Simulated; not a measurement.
# ClH4N2Si radical: single points with varied inputs, part 2 of 2

Gaussian basis; the settings change from run to run.

## (9) wB97M-V/def2-TZVPP

Set apart from the defaults: multiplicity 4.

in.yaml

```yaml
crystal:
  periodic: [false, false, false]
  atoms:
    - {symbol: N, position_ang: [-0.420041, 1.280459, -0.237477]}
    - {symbol: Si, position_ang: [-0.619286, -0.407425, -0.036979]}
    - {symbol: N, position_ang: [0.759000, -0.946219, 0.807121]}
    - {symbol: Cl, position_ang: [-0.872622, -1.122063, -1.981516]}
    - {symbol: H, position_ang: [-0.936364, 1.763173, -0.955223]}
    - {symbol: H, position_ang: [-0.280403, 1.856141, 0.578251]}
    - {symbol: H, position_ang: [1.678284, -0.618601, 0.548011]}
    - {symbol: H, position_ang: [0.783531, -1.862667, 1.221812]}
basis:
  gaussian: {orbitals: def2-TZVPP}
magnetization: {spin_polarized: true, initial_magnetization: 3}
hamiltonian: {xc: {name: wB97M-V}}
output: {forces: true}
```

The run is started by

```console
> dft run in.yaml --threads 4 --pin off --events-out ev --progress --plain --max-ram 10444MiB
```

Output:

```text
Functional definition: wB97M-V
  name "wB97M-V"
  cite "Mardirossian & Head-Gordon, J. Chem. Phys. 144, 214110 (2016) doi:10.1063/1.4952647"
  cite "Becke, J. Chem. Phys. 107, 8554 (1997) doi:10.1063/1.475007"
  cite "Vydrov & Van Voorhis, J. Chem. Phys. 133, 244103 (2010) doi:10.1063/1.3521275"
  # Of w^i u^j: cxij and so on, Table III.
  parameter omega = 0.3/bohr
  parameter cx = 0.15
  parameter cx01 = 1.007
  parameter cx10 = 0.259
  parameter css00 = 0.443
  parameter css04 = -1.437
  parameter css10 = -4.535
  parameter css20 = -3.390
  parameter css43 = 4.278
  parameter cos00 = 1.000
  parameter cos10 = 1.358
  parameter cos20 = 2.924
  parameter cos21 = -8.812
  parameter cos60 = -1.390
  parameter cos61 = 9.142
  parameter b = 6.0
  parameter c = 0.01
  gx(w, u) = 1 - cx + cx01*u + cx10*w
  gss(w, u) = css00 + css04*u^4 + css10*w + css20*w^2 + css43*w^4*u^3
  gos(w, u) = cos00 + cos10*w + (cos20 + cos21*u)*w^2 + (cos60 + cos61*u)*w^6
  exchange = spin_sum(e_x_unif_sr(omega)*gx(b97_w, b97_u_x)) + cx*exact_x_sr(omega) + exact_x_lr(omega)
  correlation = spin_sum(e_c_pw_mod_same_spin*gss(b97_w, b97_u_same))
      + integral(e_c_pw_mod_opposite_spin*gos(b97_w_opposite, b97_u_opposite)) + vv10(b, c)
1147 factors; their error is unknown
235 factors; integrals over basis functions are off by at most 3.5e-5 eV
mean field evaluation 1: about -23427.3857 eV, gradient 5.1e1 eV
mean field evaluation 2: about -23417.5141 eV, gradient 6.9e1 eV
mean field evaluation 4: about -23438.8135 eV, gradient 6.9e0 eV
mean field evaluation 8: about -23439.9495 eV, gradient 7.7e-1 eV
mean field evaluation 16: about -23440.0214 eV, gradient 4.9e-2 eV
mean field evaluation 32: about -23440.0218 eV, gradient 7.1e-5 eV
mean field -23440.02175357 eV, -861.4049112262 hartree, gradient 1.0e-5 eV, S^2 3.755163; 4 other end points of the search recorded, 0 dependent functions left out
the calculation of the forces begins
reference -23440.02179615 eV, -861.4049127910 hartree; 26, 23 occupied and 176, 179 virtual orbitals, 1147 factors
Total energy: -23440.02179615 eV, -861.4049127910 hartree
Atom 0 at    -0.420041     1.280459    -0.237477 Å, force     0.221577     0.065841     0.256763 eV/Å
Atom 1 at    -0.619286    -0.407425    -0.036979 Å, force    -3.813564     1.359632    -1.943412 eV/Å
Atom 2 at     0.759000    -0.946219     0.807121 Å, force     0.649400     0.115266    -0.020904 eV/Å
Atom 3 at    -0.872622    -1.122063    -1.981516 Å, force     0.387649    -0.103093     0.398218 eV/Å
Atom 4 at    -0.936364     1.763173    -0.955223 Å, force    -0.163226    -0.036502     0.032608 eV/Å
Atom 5 at    -0.280403     1.856141     0.578251 Å, force     0.118199     0.111010    -0.065764 eV/Å
Atom 6 at     1.678284    -0.618601     0.548011 Å, force     2.570782     1.060568    -0.289419 eV/Å
Atom 7 at     0.783531    -1.862667     1.221812 Å, force     0.029183    -2.572723     1.631911 eV/Å
Dipole moment:    -0.292657     0.626563     0.095981 e Å
```

Run time: 13 s. Hardware: 4 threads of INTEL XEON PLATINUM 8581C at 2.10GHz, shared host; peak memory 0.9 GiB.

Largest force 4.491 eV/Å, dipole 3.35 D, ⟨S²⟩ 3.755.

## (10) r2SCAN0/def2-TZVP

This run has coordinates scaled by 0.96, a grid of angular degree 47, D3(BJ) with three-body dispersion, the search for lower states set to off.

in.yaml

```yaml
crystal:
  periodic: [false, false, false]
  atoms:
    - {symbol: N, position_ang: [-0.403239, 1.229241, -0.227978]}
    - {symbol: Si, position_ang: [-0.594515, -0.391128, -0.035500]}
    - {symbol: N, position_ang: [0.728640, -0.908370, 0.774836]}
    - {symbol: Cl, position_ang: [-0.837717, -1.077181, -1.902255]}
    - {symbol: H, position_ang: [-0.898909, 1.692646, -0.917014]}
    - {symbol: H, position_ang: [-0.269187, 1.781896, 0.555121]}
    - {symbol: H, position_ang: [1.611152, -0.593857, 0.526091]}
    - {symbol: H, position_ang: [0.752190, -1.788160, 1.172940]}
basis:
  gaussian: {orbitals: def2-TZVP, final_grid: {core_spheres: 20, valence_spheres: 16, degree: 47}}
magnetization: {spin_polarized: true, initial_magnetization: 1}
hamiltonian: {xc: {name: r2SCAN0}, dispersion: d3bjatm}
scf: {lower_state_search: off}
```

Same command.

Output:

```text
Functional definition: r2SCAN0
  name "r2SCAN0"
  cite "Bursch, Neugebauer, Ehlert & Grimme, J. Chem. Phys. 156, 134105 (2022) doi:10.1063/5.0086040"
  cite "Furness, Kaplan, Ning, Perdew & Sun, J. Phys. Chem. Lett. 11, 8208 (2020) doi:10.1021/acs.jpclett.0c02405"
  cite "Furness, Kaplan, Ning, Perdew & Sun, J. Phys. Chem. Lett. 11, 9248 (2020) doi:10.1021/acs.jpclett.0c03077"
  parent r2scan
  parameter a = 0.25
  parameter k0 = 0.174
  parameter k1 = 0.065
  parameter a1 = 4.9479
  exchange = (1 - a)*r2scan_x(k0 = k0, k1 = k1, a1 = a1) + a*exact_x
  correlation = r2scan_c
these checks for a lower state are left out or cut short: stability, starts, cluster_reference, orbital_swaps, neighbouring_geometries, increment
1022 factors; their error is unknown
mean field evaluation 1: about -23434.1224 eV, gradient 5.6e1 eV
mean field evaluation 2: about -23424.6927 eV, gradient 6.9e1 eV
mean field evaluation 4: about -23445.3080 eV, gradient 2.7e0 eV
mean field evaluation 8: about -23445.3398 eV, gradient 5.2e-2 eV
mean field evaluation 16: about -23445.4136 eV, gradient 1.3e-4 eV
mean field -23445.41359758 eV, -861.6030578390 hartree, gradient 9.7e-6 eV, S^2 0.752860; 0 other end points of the search recorded, 0 dependent functions left out
reference -23445.41360694 eV, -861.6030581829 hartree; 25, 24 occupied and 135, 136 virtual orbitals, 1022 factors
Total energy: -23445.47442911 eV, -861.6052933564 hartree
Checks for a lower state left out: stability, starts, cluster_reference, orbital_swaps, neighbouring_geometries, increment
```

It took 2.1 s on 4 threads of INTEL XEON PLATINUM 8581C at 2.10GHz, shared host.

⟨S²⟩ 0.753.

## (11) All runs side by side

```
             level  charge  multiplicity  geometry  functions  energy (eV)   time
 CAM-B3LYP/cc-pVDZ       1             1   relaxed         84   -23438.648  1.1 s
B97M-V/aug-pcseg-2      -1             1    shaken        284   -23441.170    7 s
  revPBE/6-31++G**       0             2   relaxed        108   -23442.218  3.2 s
  PBE/ANO-RCC-VTZP       0             2    shaken        184   -23493.040   34 s
    RPBE/def2-TZVP       0             4   relaxed        160   -23442.001  4.3 s
 B97M-V/def2-TZVPD       0             2   relaxed        199   -23443.643    6 s
   wB97X-V/pcseg-2       0             2   relaxed        184   -23445.574  4.4 s
wB97M-V/def2-TZVPP       0             4   relaxed        202   -23440.022   13 s
 r2SCAN0/def2-TZVP       0             2    scaled        160   -23445.474  2.1 s
```

## (12) Summary of results

What follows sums up all 2 parts.

```
                                         quantity                     value
                                             runs                         9
                                         quickest  CAM-B3LYP/cc-pVDZ, 1.1 s
                                          slowest    PBE/ANO-RCC-VTZP, 34 s
spread of total energies, same state and geometry                    3.4 eV
                  dipole, same state and geometry            2.21 to 2.40 D
```

In words: Run time spans a factor of 30, from CAM-B3LYP/cc-pVDZ to PBE/ANO-RCC-VTZP. The jobs differ in tasks and options as well as level. At the PBE0-D4/def2-TZVP geometry and in the same state, the sound runs without point charges leave forces up to 1.00 eV/Å (revPBE/6-31++G**).

Hardware for the timed runs behind this: 4 threads of Intel Xeon Platinum 8581C. The machines were shared, and the program was a development build.
